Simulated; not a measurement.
# DyGaH4: one candidate of a structure search

The task: take a trial cell of DyGaH4 to zero force and stress.

Computed with an electronic-structure code (DFT PBE, scalar-relativistic, plane waves, PAW; 4f electrons in the core of a trivalent norm-conserving potential, unless a step's input says otherwise).

### 1 The system as given

The structure is cubic, space group F-43m (No. 216). Conventional cell: a = 6.728 Å, b = 6.728 Å, c = 6.728 Å, α = 90.00°, β = 90.00°, γ = 90.00°. Around Dy (site symmetry -43m) lie 12 H at 2.79 Å and 4 Ga at 2.91 Å. Ga (site symmetry -43m) is surrounded by 12 H at 2.79 Å and 4 Dy at 2.91 Å. Around H (site symmetry 3m) lie 6 H at 2.38 Å and 3 Dy at 2.79 Å and 3 Ga at 2.79 Å.

Coordinates:

```
Dy Ga H
1.0
     0.00000    3.36395    3.36395
     3.36395    0.00000    3.36395
     3.36395    3.36395    0.00000
Dy Ga H
1 1 4
Direct
  0.25000 0.25000 0.25000
  0.50000 0.50000 0.50000
  0.87514 0.37457 0.87514
  0.87514 0.87514 0.87514
  0.87514 0.87514 0.37457
  0.37457 0.87514 0.87514
```

A structure generator made this guess: species swapped into a database cell of SmDyFe4 (F-43m, No. 216), with Ga on the Sm sites and H on the Fe sites. The dimensions are guesses.

### 2 The guess as it stands, on a coarse mesh

The input, input.yaml:

```yaml
crystal:
  lattice:
    - [0.0, 3.36395039, 3.36395039]
    - [3.36395039, 0.0, 3.36395039]
    - [3.36395039, 3.36395039, 0.0]
  atoms:
    - { symbol: Dy, position: [0.25, 0.25, 0.25] }
    - { symbol: Ga, position: [0.5, 0.5, 0.5] }
    - { symbol: H, position: [0.8751439, 0.37456831, 0.8751439] }
    - { symbol: H, position: [0.8751439, 0.8751439, 0.8751439] }
    - { symbol: H, position: [0.8751439, 0.8751439, 0.37456831] }
    - { symbol: H, position: [0.37456831, 0.8751439, 0.8751439] }
basis:
  ecutwfc: 630
kpoints:
  mp_grid: { grid: [4, 4, 4] }
hamiltonian:
  xc: pbe
  pseudopotentials:
    kind: paw
    paw: { Dy: "pseudopotentials/pbe/nc/lanthanide_3plus/Dy.nc.paw" }
scf:
  occupations: { method: gaussian, width: 0.1 }
  lower_state_search: "off"
output:
  forces: true
  stress: true
  eigenvalues: true
```

Run with:

```sh
dft run input.yaml --threads 1 --pin off --max-ram 2560MiB --backend cpu --events-out ev --progress --plain --runs-dir out
```

Output, cut to the lines that bear on the results:

```text
Warning: RAYON_NUM_THREADS=1 ignored (pool sized by the plan → 1); use --threads N
Dy: read from a norm-conserving record beside PAW files; such a site has no one-centre terms, and under a hybrid no exact exchange with its core (scaled_semilocal), whatever hamiltonian.pseudopotentials.frozen_core_exchange says
[...]
Pseudopotentials: kind: paw
Pseudopotential: Dy, nc, valence charge 11, recommended cutoff 625.861884 eV (normal), <dir>
Pseudopotential: Ga, paw, valence charge 13, recommended cutoff 420 eV (normal), Ga.paw
Pseudopotential: H, paw, valence charge 1, recommended cutoff 420 eV (normal), H.paw
Functional definition: PBE
[...]
Crystal: 6 atoms, lattice volume = 76.134 Å³
Basis set: ecut = 630 eV, 2733 PW (Γ), exchange–correlation on 80×80×80 points (8 copies of the dense FFT grid, shifted against one another)
Bands: 20, of which v1, the nominal top of the filled ones, is band 14 counted from 1 (13 counted from 0)
Symmetry: 24 space group operations
Space group: F-43m (ITA 216), of the structure as read, at distance tolerance 4.2e-5 Å
k-points: 8 of 64 (time reversal used)
[...]
SCF iter   1: F=—  HF=-5025.555253 eV  |F-HF|=—  |Δ(HF+E_count)|=         —  Δρ=5.41e-2  dr2=3.40e0  ethr=3.10e-3  ⟨swp⟩=6.1  Hψ=817  notcnv=0
[...]
SCF iter  10: F=-5024.553286 eV  HF=-5024.553286 eV  |F-HF|=1.07e-9  |Δ(HF+E_count)|=   1.13e-7  Δρ=2.99e-6  dr2=3.95e-9  ethr=3.57e-10  ⟨swp⟩=11.1  Hψ=1113  notcnv=0
[...]
SCF converged after 10 iterations
Free energy (F): -5024.553286 eV
[...]
E sigma→0 (E₀):  -5024.548016 eV
Entropy (-TS):   -0.010539 eV (-1.756 meV/atom)
Fermi energy:    5.978617 eV
[...]
--- Forces (eV/Å), atoms counted from 1 ---
  atom   1  Dy     0.00000000     0.00000000     0.00000000
  atom   2  Ga    -0.00000000    -0.00000000     0.00000000
  atom   3  H     -0.07074867     0.07074867    -0.07074867
  atom   4  H      0.07074867     0.07074867     0.07074867
  atom   5  H     -0.07074867    -0.07074867     0.07074867
  atom   6  H      0.07074867    -0.07074867    -0.07074867
[...]
--- Stress (GPa, compression-positive) ---
       -9.663549       0.000000      -0.000000
        0.000000      -9.663549       0.000000
       -0.000000       0.000000      -9.663549
  P = ⅓ Tr σ = -9.6635 GPa (-96.635 kbar)
--- Band table (eV; the first three rows and the last of 8) ---
  k-point 0: bands = ["-42.2962", "-17.9846", "-17.9846", "-17.9846", "-8.9648", "-8.9648", "-8.9648", "-8.9518", "-8.9518", "-2.2902", "4.5819", "4.5819", "4.5819", "4.7125", "7.1277", "7.1277", "7.1277", "7.8524", "7.8524", "12.7588"]
[...]
```

Wall time 3.8 s (1 thread of Intel Xeon at 2.50GHz (Skylake/Cascade Lake), shared host); peak memory 0.33 GiB.

The probe gives pressure -9.7 GPa, largest force 0.12 eV/Å, gap on this mesh 0.14 eV. A cheap, loose relaxation comes first.

### 3 Coarse relaxation

Edit input.yaml of step 2 so:

```diff
@@ -28 +28,6 @@
   eigenvalues: true
+relax:
+  adjacent_minimum: "off"
+  f_tol: 0.04
+  max_steps: 70
+  cell: { stress_tol: 0.4 }
```

Run with:

```sh
dft run input.yaml --threads 1 --pin off --max-ram 2560MiB --backend cpu --events-out ev --progress --plain --runs-dir out
```

Output:

```text
Warning: RAYON_NUM_THREADS=1 ignored (pool sized by the plan → 1); use --threads N
Dy: read from a norm-conserving record beside PAW files; such a site has no one-centre terms, and under a hybrid no exact exchange with its core (scaled_semilocal), whatever hamiltonian.pseudopotentials.frozen_core_exchange says
Engine: dft, x86_64-unknown-linux-gnu
[... 5 set-up lines as earlier in the session ...]
  parameter kappa = 0.804
  parameter beta = 0.06672455060314922
  exchange = pbe_x(kappa = kappa, mu = beta*pi^2/3)
  correlation = pbe_c(beta = beta)
Crystal: 6 atoms, lattice volume = 76.134 Å³
Basis set: ecut = 630 eV, 2733 PW (Γ), exchange–correlation on 80×80×80 points (8 copies of the dense FFT grid, shifted against one another)
Bands: 20, of which v1, the nominal top of the filled ones, is band 14 counted from 1 (13 counted from 0)
[... 2 set-up lines as earlier in the session ...]
k-points: 8 of 64 (time reversal used)
Non-local potential: Dy, projectors of the file, l = 0: 2, l = 1: 2, l = 2: 2, l = 3: 1
Non-local potential: Ga, projectors of the file, l = 0: 2, l = 1: 2, l = 2: 3, l = 3: 1
Non-local potential: H, projectors of the file, l = 0: 2, l = 1: 1
PAW form: soft (Blöchl's): semilocal exchange-correlation on the pseudo side does not see the compensation charge
PAW one-centre angular grid: Ga, 590 points (default); XC on 64 Gauss nodes
PAW one-centre angular grid: H, 110 points (default); XC on 64 Gauss nodes
Initial density: superposition of atomic densities (chi_scale 0.1, normalization cell, long waves kept (reshape's long-wave potential 0.00 eV rms))
Initial wavefunctions: pseudopotential atomic-orbital guess
Functional: x = pbe(κ = 0.804, μ = 0.2195149727645171), c = pbe(β = 0.06672455060314922)
SCF iter   1: F=—  HF=-5025.555253 eV  |F-HF|=—  |Δ(HF+E_count)|=         —  Δρ=5.41e-2  dr2=3.40e0  ethr=3.10e-3  ⟨swp⟩=6.1  Hψ=817  notcnv=0
preconditioner: auto → none  [insulator: Δε(μ)=0.895 eV  Ē_g=10.267 eV  σ=0.100 eV  W_gap=1.00  n_scr=14 (ndim 8)  ℏωp=19.0 eV  f_vac=0.000  D(μ)=0.00/eV (n_scr^D=0)  ε∞_Penn≈4.4]
SCF iter   2: F=—  HF=-5024.870591 eV  |F-HF|=—  |Δ(HF+E_count)|=   6.85e-1  Δρ=3.08e-2  dr2=1.35e0  ethr=3.10e-3  ⟨swp⟩=4.1  Hψ=434  notcnv=0  defer=11
SCF iter   3: F=—  HF=-5024.560917 eV  |F-HF|=—  |Δ(HF+E_count)|=   3.10e-1  Δρ=7.71e-3  dr2=6.58e-2  ethr=3.10e-3  ⟨swp⟩=3.0  Hψ=341  notcnv=0  defer=11
SCF iter   4: F=—  HF=-5024.550496 eV  |F-HF|=—  |Δ(HF+E_count)|=   1.04e-2  Δρ=3.10e-3  dr2=7.20e-3  ethr=2.35e-4  ⟨swp⟩=3.1  Hψ=319  notcnv=0  defer=10
SCF iter   5: F=—  HF=-5024.552859 eV  |F-HF|=—  |Δ(HF+E_count)|=   2.36e-3  Δρ=1.76e-3  dr2=2.35e-3  ethr=2.57e-5  ⟨swp⟩=2.9  Hψ=257  notcnv=0  defer=10
SCF iter   6: F=—  HF=-5024.553520 eV  |F-HF|=—  |Δ(HF+E_count)|=   6.61e-4  Δρ=8.88e-4  dr2=1.23e-3  ethr=8.38e-6  ⟨swp⟩=2.5  Hψ=255  notcnv=0  defer=10
SCF iter   7: F=—  HF=-5024.553307 eV  |F-HF|=—  |Δ(HF+E_count)|=   2.13e-4  Δρ=2.88e-4  dr2=1.36e-4  ethr=4.40e-6  ⟨swp⟩=2.0  Hψ=199  notcnv=0  defer=10
SCF iter   8: F=—  HF=-5024.553285 eV  |F-HF|=—  |Δ(HF+E_count)|=   2.24e-5  Δρ=7.63e-5  dr2=1.03e-5  ethr=4.86e-7  ⟨swp⟩=2.5  Hψ=248  notcnv=0  defer=10
SCF iter   9: F=—  HF=-5024.553286 eV  |F-HF|=—  |Δ(HF+E_count)|=   1.05e-6  Δρ=2.37e-5  dr2=8.05e-7  ethr=3.66e-8  ⟨swp⟩=2.8  Hψ=276  notcnv=0  defer=10
SCF iter  10: F=-5024.553286 eV  HF=-5024.553286 eV  |F-HF|=1.57e-10  |Δ(HF+E_count)|=   1.25e-7  Δρ=2.51e-6  dr2=3.33e-9  ethr=3.57e-10  ⟨swp⟩=11.5  Hψ=1118  notcnv=0
SCF 1 converged in 10 iterations: F = -5024.553286 eV  dr2 = 3.33e-9
relax step   1: F+E_penalty+E_count = -5024.55328563 eV  Δ(F+E_penalty+E_count) = +0.000e0 eV  max|allowed force component| = 7.075e-2 eV/Å  Δτ_max = 0.0000 Å  P = -9.664 GPa  Ω = 76.134 Å³  (10 SCF iters, dr2 threshold 1.00e-7 eV, accepted)
Crystal: 6 atoms, lattice volume = 65.533 Å³
Basis set: ecut = 630 eV, 2397 PW (Γ), exchange–correlation on 80×80×80 points (8 copies of the dense FFT grid, shifted against one another)
Initial density: handed on by an earlier stage of this run
Initial wavefunctions: those handed on with the density
iter 1 solved again at ethr=1.70e-4 eV; its pass at ethr=3.10e-3 eV (dr2=4.75e-2 eV) is discarded
SCF iter   1: F=—  HF=-5025.055013 eV  |F-HF|=—  |Δ(HF+E_count)|=         —  Δρ=7.31e-3  dr2=4.80e-2  ethr=1.70e-4  ⟨swp⟩=2.0  Hψ=1173  notcnv=0
preconditioner: auto → Kerker (q_TF=auto, 2.368 Å⁻¹)  [metal: Δε(μ)=0.018 eV  Ē_g=12.119 eV  σ=0.100 eV  W_gap=0.10  n_scr=14 (ndim 8)  ℏωp=20.5 eV  f_vac=0.000  D(μ)=4.72/eV (n_scr^D=58)]
SCF iter   2: F=—  HF=-5025.042981 eV  |F-HF|=—  |Δ(HF+E_count)|=   1.20e-2  Δρ=3.59e-3  dr2=1.41e-2  ethr=1.70e-4  ⟨swp⟩=2.0  Hψ=281  notcnv=0
SCF iter   3: F=—  HF=-5025.038740 eV  |F-HF|=—  |Δ(HF+E_count)|=   4.24e-3  Δρ=1.89e-3  dr2=3.24e-3  ethr=5.04e-5  ⟨swp⟩=2.5  Hψ=255  notcnv=0
SCF iter   4: F=—  HF=-5025.037282 eV  |F-HF|=—  |Δ(HF+E_count)|=   1.46e-3  Δρ=5.44e-4  dr2=1.90e-4  ethr=1.16e-5  ⟨swp⟩=3.1  Hψ=310  notcnv=0
SCF iter   5: F=—  HF=-5025.037330 eV  |F-HF|=—  |Δ(HF+E_count)|=   4.75e-5  Δρ=1.95e-4  dr2=2.58e-5  ethr=6.80e-7  ⟨swp⟩=2.2  Hψ=268  notcnv=0
SCF iter   6: F=—  HF=-5025.037327 eV  |F-HF|=—  |Δ(HF+E_count)|=   3.17e-6  Δρ=5.13e-5  dr2=2.58e-6  ethr=9.21e-8  ⟨swp⟩=2.9  Hψ=287  notcnv=0
SCF iter   7: F=-5025.037327 eV  HF=-5025.037327 eV  |F-HF|=1.00e-8  |Δ(HF+E_count)|=   6.93e-7  Δρ=1.34e-5  dr2=1.78e-7  ethr=2.14e-9  ⟨swp⟩=9.5  Hψ=953  notcnv=0
SCF 2 converged in 7 iterations: F = -5025.037327 eV  dr2 = 1.78e-7
relax step   2: F+E_penalty+E_count = -5025.03732740 eV  Δ(F+E_penalty+E_count) = -4.840e-1 eV  max|allowed force component| = 4.431e-2 eV/Å  Δτ_max = 0.0226 Å  P = -3.933 GPa  Ω = 65.533 Å³  energy of the carried Pulay correction = +3.298e-3 eV  (7 SCF iters, dr2 threshold 6.00e-7 eV, accepted)
Crystal: 6 atoms, lattice volume = 59.822 Å³
Basis set: ecut = 630 eV, 2109 PW (Γ), exchange–correlation on 80×80×80 points (8 copies of the dense FFT grid, shifted against one another)
iter 1 solved again at ethr=9.73e-5 eV; its pass at ethr=3.10e-3 eV (dr2=2.72e-2 eV) is discarded
SCF iter   1: F=—  HF=-5025.105790 eV  |F-HF|=—  |Δ(HF+E_count)|=         —  Δρ=5.56e-3  dr2=2.75e-2  ethr=9.73e-5  ⟨swp⟩=2.1  Hψ=1177  notcnv=0
preconditioner: auto → none  [insulator: Δε(μ)=0.112 eV  Ē_g=15.922 eV  σ=0.100 eV  W_gap=0.57  n_scr=14 (ndim 8)  ℏωp=24.5 eV  f_vac=0.000  D(μ)=3.38/eV (n_scr^D=26)  ε∞_Penn≈3.4]
SCF iter   2: F=—  HF=-5025.097050 eV  |F-HF|=—  |Δ(HF+E_count)|=   8.74e-3  Δρ=2.41e-3  dr2=2.91e-3  ethr=9.73e-5  ⟨swp⟩=2.9  Hψ=322  notcnv=0
SCF iter   3: F=—  HF=-5025.096200 eV  |F-HF|=—  |Δ(HF+E_count)|=   8.50e-4  Δρ=1.24e-3  dr2=6.64e-4  ethr=1.04e-5  ⟨swp⟩=2.2  Hψ=241  notcnv=0
SCF iter   4: F=—  HF=-5025.096152 eV  |F-HF|=—  |Δ(HF+E_count)|=   4.83e-5  Δρ=3.96e-4  dr2=5.21e-5  ethr=2.37e-6  ⟨swp⟩=2.1  Hψ=281  notcnv=0
SCF iter   5: F=—  HF=-5025.096148 eV  |F-HF|=—  |Δ(HF+E_count)|=   4.00e-6  Δρ=1.60e-4  dr2=1.34e-5  ethr=1.86e-7  ⟨swp⟩=2.8  Hψ=284  notcnv=0
SCF iter   6: F=—  HF=-5025.096147 eV  |F-HF|=—  |Δ(HF+E_count)|=   5.75e-7  Δρ=3.29e-5  dr2=6.51e-7  ethr=4.79e-8  ⟨swp⟩=2.8  Hψ=276  notcnv=0
SCF iter   7: F=-5025.096147 eV  HF=-5025.096147 eV  |F-HF|=2.35e-8  |Δ(HF+E_count)|=   4.10e-8  Δρ=6.50e-6  dr2=9.75e-9  ethr=2.14e-9  ⟨swp⟩=8.2  Hψ=862  notcnv=0
SCF 3 converged in 7 iterations: F = -5025.096147 eV  dr2 = 9.75e-9
relax step   3: F+E_penalty+E_count = -5025.09614721 eV  Δ(F+E_penalty+E_count) = -5.882e-2 eV  max|allowed force component| = 3.876e-3 eV/Å  Δτ_max = 0.0308 Å  P = +1.397 GPa  Ω = 59.822 Å³  energy of the carried Pulay correction = +5.290e-3 eV  (7 SCF iters, dr2 threshold 6.00e-7 eV, accepted)
Crystal: 6 atoms, lattice volume = 61.226 Å³
Basis set: ecut = 630 eV, 2133 PW (Γ), exchange–correlation on 80×80×80 points (8 copies of the dense FFT grid, shifted against one another)
iter 1 solved again at ethr=7.15e-6 eV; its pass at ethr=3.10e-3 eV (dr2=2.00e-3 eV) is discarded
SCF iter   1: F=—  HF=-5025.101787 eV  |F-HF|=—  |Δ(HF+E_count)|=         —  Δρ=1.42e-3  dr2=1.73e-3  ethr=7.15e-6  ⟨swp⟩=2.1  Hψ=1040  notcnv=0
preconditioner: auto → Kerker (q_TF=auto, 2.395 Å⁻¹)  [metal: Δε(μ)=0.039 eV  Ē_g=15.990 eV  σ=0.100 eV  W_gap=0.22  n_scr=14 (ndim 8)  ℏωp=24.2 eV  f_vac=0.000  D(μ)=4.42/eV (n_scr^D=58)]
SCF iter   2: F=—  HF=-5025.101367 eV  |F-HF|=—  |Δ(HF+E_count)|=   4.19e-4  Δρ=7.41e-4  dr2=5.76e-4  ethr=6.17e-6  ⟨swp⟩=2.0  Hψ=205  notcnv=0
SCF iter   3: F=—  HF=-5025.101238 eV  |F-HF|=—  |Δ(HF+E_count)|=   1.29e-4  Δρ=3.45e-4  dr2=7.46e-5  ethr=2.06e-6  ⟨swp⟩=2.1  Hψ=238  notcnv=0
SCF iter   4: F=—  HF=-5025.101201 eV  |F-HF|=—  |Δ(HF+E_count)|=   3.78e-5  Δρ=1.27e-4  dr2=6.38e-6  ethr=2.66e-7  ⟨swp⟩=3.4  Hψ=308  notcnv=0
SCF iter   5: F=—  HF=-5025.101203 eV  |F-HF|=—  |Δ(HF+E_count)|=   2.76e-6  Δρ=3.87e-5  dr2=1.24e-6  ethr=2.28e-8  ⟨swp⟩=2.2  Hψ=227  notcnv=0
SCF iter   6: F=-5025.101203 eV  HF=-5025.101203 eV  |F-HF|=4.90e-9  |Δ(HF+E_count)|=   6.82e-9  Δρ=1.14e-5  dr2=6.35e-8  ethr=2.14e-9  ⟨swp⟩=9.4  Hψ=908  notcnv=0
SCF 4 converged in 6 iterations: F = -5025.101203 eV  dr2 = 6.35e-8
relax step   4: F+E_penalty+E_count = -5025.10120341 eV  Δ(F+E_penalty+E_count) = -5.056e-3 eV  max|allowed force component| = 1.832e-3 eV/Å  Δτ_max = 0.0037 Å  P = -0.115 GPa  Ω = 61.226 Å³  energy of the carried Pulay correction = +4.784e-3 eV  (6 SCF iters, dr2 threshold 6.00e-7 eV, accepted)
Initial wavefunctions: pseudopotential atomic-orbital guess (no wavefunctions were taken with the density)
iter 1 solved again at ethr=3.32e-8 eV; its pass at ethr=3.10e-3 eV (dr2=9.31e-6 eV) is discarded
SCF iter   1: F=—  HF=-5025.099764 eV  |F-HF|=—  |Δ(HF+E_count)|=         —  Δρ=1.80e-4  dr2=1.60e-6  ethr=3.32e-8  ⟨swp⟩=5.0  Hψ=1464  notcnv=0
preconditioner: auto → Kerker (q_TF=auto, 2.395 Å⁻¹)  [metal: Δε(μ)=0.046 eV  Ē_g=15.956 eV  σ=0.100 eV  W_gap=0.26  n_scr=14 (ndim 8)  ℏωp=24.2 eV  f_vac=0.000  D(μ)=4.36/eV (n_scr^D=58)]
SCF iter   2: F=—  HF=-5025.099772 eV  |F-HF|=—  |Δ(HF+E_count)|=   7.92e-6  Δρ=9.57e-5  dr2=5.43e-7  ethr=5.71e-9  ⟨swp⟩=2.9  Hψ=277  notcnv=0
SCF iter   3: F=—  HF=-5025.099774 eV  |F-HF|=—  |Δ(HF+E_count)|=   1.57e-6  Δρ=1.06e-5  dr2=1.79e-8  ethr=1.94e-9  ⟨swp⟩=2.0  Hψ=272  notcnv=0
SCF iter   4: F=-5025.099774 eV  HF=-5025.099774 eV  |F-HF|=6.18e-11  |Δ(HF+E_count)|=   3.40e-8  Δρ=2.93e-6  dr2=3.77e-9  ethr=1.37e-11  ⟨swp⟩=9.2  Hψ=906  notcnv=0
SCF 5 converged in 4 iterations: F = -5025.099774 eV  dr2 = 3.77e-9
relax step   5: F+E_penalty+E_count = -5025.09977373 eV  Δ(F+E_penalty+E_count) = +1.430e-3 eV  max|allowed force component| = 1.832e-3 eV/Å  Δτ_max = 0.0000 Å  P = -0.169 GPa  Ω = 61.226 Å³  stress off target by 1.69e-1 GPa  SCF on the basis re-selected at this cell (its energy is not comparable with the rows above)  (4 SCF iters)
basis re-selected at this cell: Δ(F+E_penalty+E_count) = +1.430e-3 eV, ΔP = -0.054 GPa vs the last step (what re-selecting the basis moved, of the pressure what is left beyond the Pulay correction that the steps carried, after the strain that the cell walked since its last selection, with what the two solves' SCF thresholds leave and, on support functions, any second-order correction that the steps lacked; it is no measure of the basis error at this ecutwfc). This SCF's stress stands 1.69e-1 GPa from its target on what of the cell is left free (relax.cell.stress_tol is 4.00e-1 GPa) and its largest allowed force component is 1.83e-3 eV/Å (relax.f_tol is 4.00e-2 eV/Å): within both
SCF converged after 4 iterations
Free energy (F): -5025.099774 eV
Harris-Foulkes:  -5025.099774 eV  (|F-HF|=6.18e-11)
Internal energy: -5025.077993 eV  (E = F + TS)
E sigma→0 (E₀):  -5025.088883 eV
Entropy (-TS):   -0.021781 eV (-3.630 meV/atom)
Fermi energy:    8.303962 eV
--- Per-component energies (eV) ---
  E_band       = -189.889908
  E_kinetic    = 452.382176
  E_local      = -2680.165074  (includes V_loc(G=0)·N_el)
  E_nonlocal   = 448.862761
  E_hartree    = 1148.154056
  E_xc         = -402.844700
  E_vxc        = -305.231474  (∫ρ·V_xc dr)
  E_paw        = -1983.897563  (= ΣΔE_a)
  E_vpaw       = -402.044258  (= ΣTr[D̂ρ^β])
  E_aug_tail   = -0.000065  (compensation charges beyond the density's cutoff)
  E_ewald      = -2007.569585
  E_smearing   = -0.021781  (= −TS)
  E_closure    = -0.000000  (closes the sum)
  Σ components = -5025.099774   (vs F -5025.099774, Δ=0.00e0)
--- Forces (eV/Å), atoms counted from 1 ---
  atom   1  Dy     0.00000000     0.00000000     0.00000000
  atom   2  Ga    -0.00000000    -0.00000000    -0.00000000
  atom   3  H     -0.00183200     0.00183200    -0.00183200
  atom   4  H      0.00183200     0.00183200     0.00183200
  atom   5  H     -0.00183200    -0.00183200     0.00183200
  atom   6  H      0.00183200    -0.00183200    -0.00183200
  max |Σ_I F_I| component: 2.78e-17 eV/Å
--- Stress (GPa, compression-positive) ---
       -0.168896      -0.000000      -0.000000
       -0.000000      -0.168896       0.000000
       -0.000000       0.000000      -0.168896
  P = ⅓ Tr σ = -0.1689 GPa (-1.689 kbar)
--- Band table (eV; the first three rows and the last of 8) ---
  k-point 0: bands = ["-39.1698", "-14.9928", "-14.9928", "-14.9928", "-6.7366", "-6.7366", "-6.7312", "-6.7312", "-6.7312", "-1.1692", "6.4329", "6.4329", "6.4329", "7.3615", "9.6576", "9.6576", "9.6576", "10.3857", "10.3857", "15.8093"]
  k-point 1: bands = ["-39.1682", "-15.0457", "-14.9986", "-14.9986", "-6.7507", "-6.7451", "-6.7451", "-6.7265", "-6.7265", "-0.3469", "4.1282", "6.5089", "6.5089", "7.8918", "8.7121", "8.7121", "11.4833", "12.6288", "12.6288", "13.4351"]
  k-point 2: bands = ["-39.1667", "-15.0972", "-15.0043", "-15.0043", "-6.7711", "-6.7445", "-6.7445", "-6.7305", "-6.7305", "1.3180", "2.1095", "6.2526", "6.2526", "7.6977", "9.6823", "9.6823", "10.3823", "11.7794", "11.7794", "15.5355"]
  k-point 7: bands = ["-39.1657", "-15.0636", "-15.0565", "-15.0262", "-6.7646", "-6.7630", "-6.7615", "-6.7286", "-6.7241", "2.3944", "3.2033", "3.4149", "5.1718", "8.1987", "9.1482", "10.7540", "10.7828", "13.1779", "13.2331", "14.0849"]
--- Relaxed structure (4 steps of the walk, 4 accepted, 1 SCFs on fresh bases) ---
  F+E_penalty+E_count = -5025.09977373 eV   max|allowed force component| = 1.832e-3 eV/Å   (the final SCF, on the basis selected at the relaxed cell)
  cell:  # Å, volume = 61.2260 Å³
    - [6.598506782599789e-33, 3.1282543845931303, 3.1282543845931303]
    - [3.1282543845931303, 5.503001795527238e-33, 3.1282543845931303]
    - [3.1282543845931303, 3.1282543845931303, 4.35654308812573e-33]
  atoms:
    - { symbol: Dy, position: [0.25, 0.25, 0.25] }
    - { symbol: Ga, position: [0.5, 0.5, 0.5] }
    - { symbol: H, position: [0.8800373948039288, 0.35988781558821326, 0.880037394803929] }
    - { symbol: H, position: [0.8800373948039288, 0.8800373948039288, 0.8800373948039288] }
    - { symbol: H, position: [0.8800373948039288, 0.8800373948039288, 0.35988781558821326] }
    - { symbol: H, position: [0.35988781558821326, 0.8800373948039288, 0.880037394803929] }
```

Wall time 20 s (1 thread of Intel Xeon at 2.50GHz (Skylake/Cascade Lake), shared host); peak memory 0.35 GiB.

Step by step:

```
step  energy from step 1 (eV/cell)  largest force component (eV/Å)  pressure (GPa)  volume (Å³)
   1                        0.0000                          0.0707           -9.66        76.13
   2                       -0.4840                          0.0443           -3.93        65.53
   3                       -0.5429                          0.0039            1.40        59.82
   4                       -0.5479                          0.0018           -0.11        61.23
   5                       -0.5465                          0.0018           -0.17        61.23
```

Step 1 is the start. Step 5 repeats the geometry before it on a plane-wave basis chosen anew for that cell, so its energy need not be comparable with the rows above.

Lengths and angles in the start's conventional setting:

|  | before | after | change |
| --- | --- | --- | --- |
| a (Å) | 6.728 | 6.257 | -7.0 % |
| b (Å) | 6.728 | 6.257 | -7.0 % |
| c (Å) | 6.728 | 6.257 | -7.0 % |
| volume (Å³/atom) | 12.69 | 10.20 | -19.6 % |
| shortest distance (Å) | 2.376 | 2.123 | -10.7 % |
| space group (0.01 Å) | F-43m | F-43m | same |

The run keeps the 24 symmetry operations of the start, so it could not have lowered the symmetry.

(Continued in part 2 of 2.)
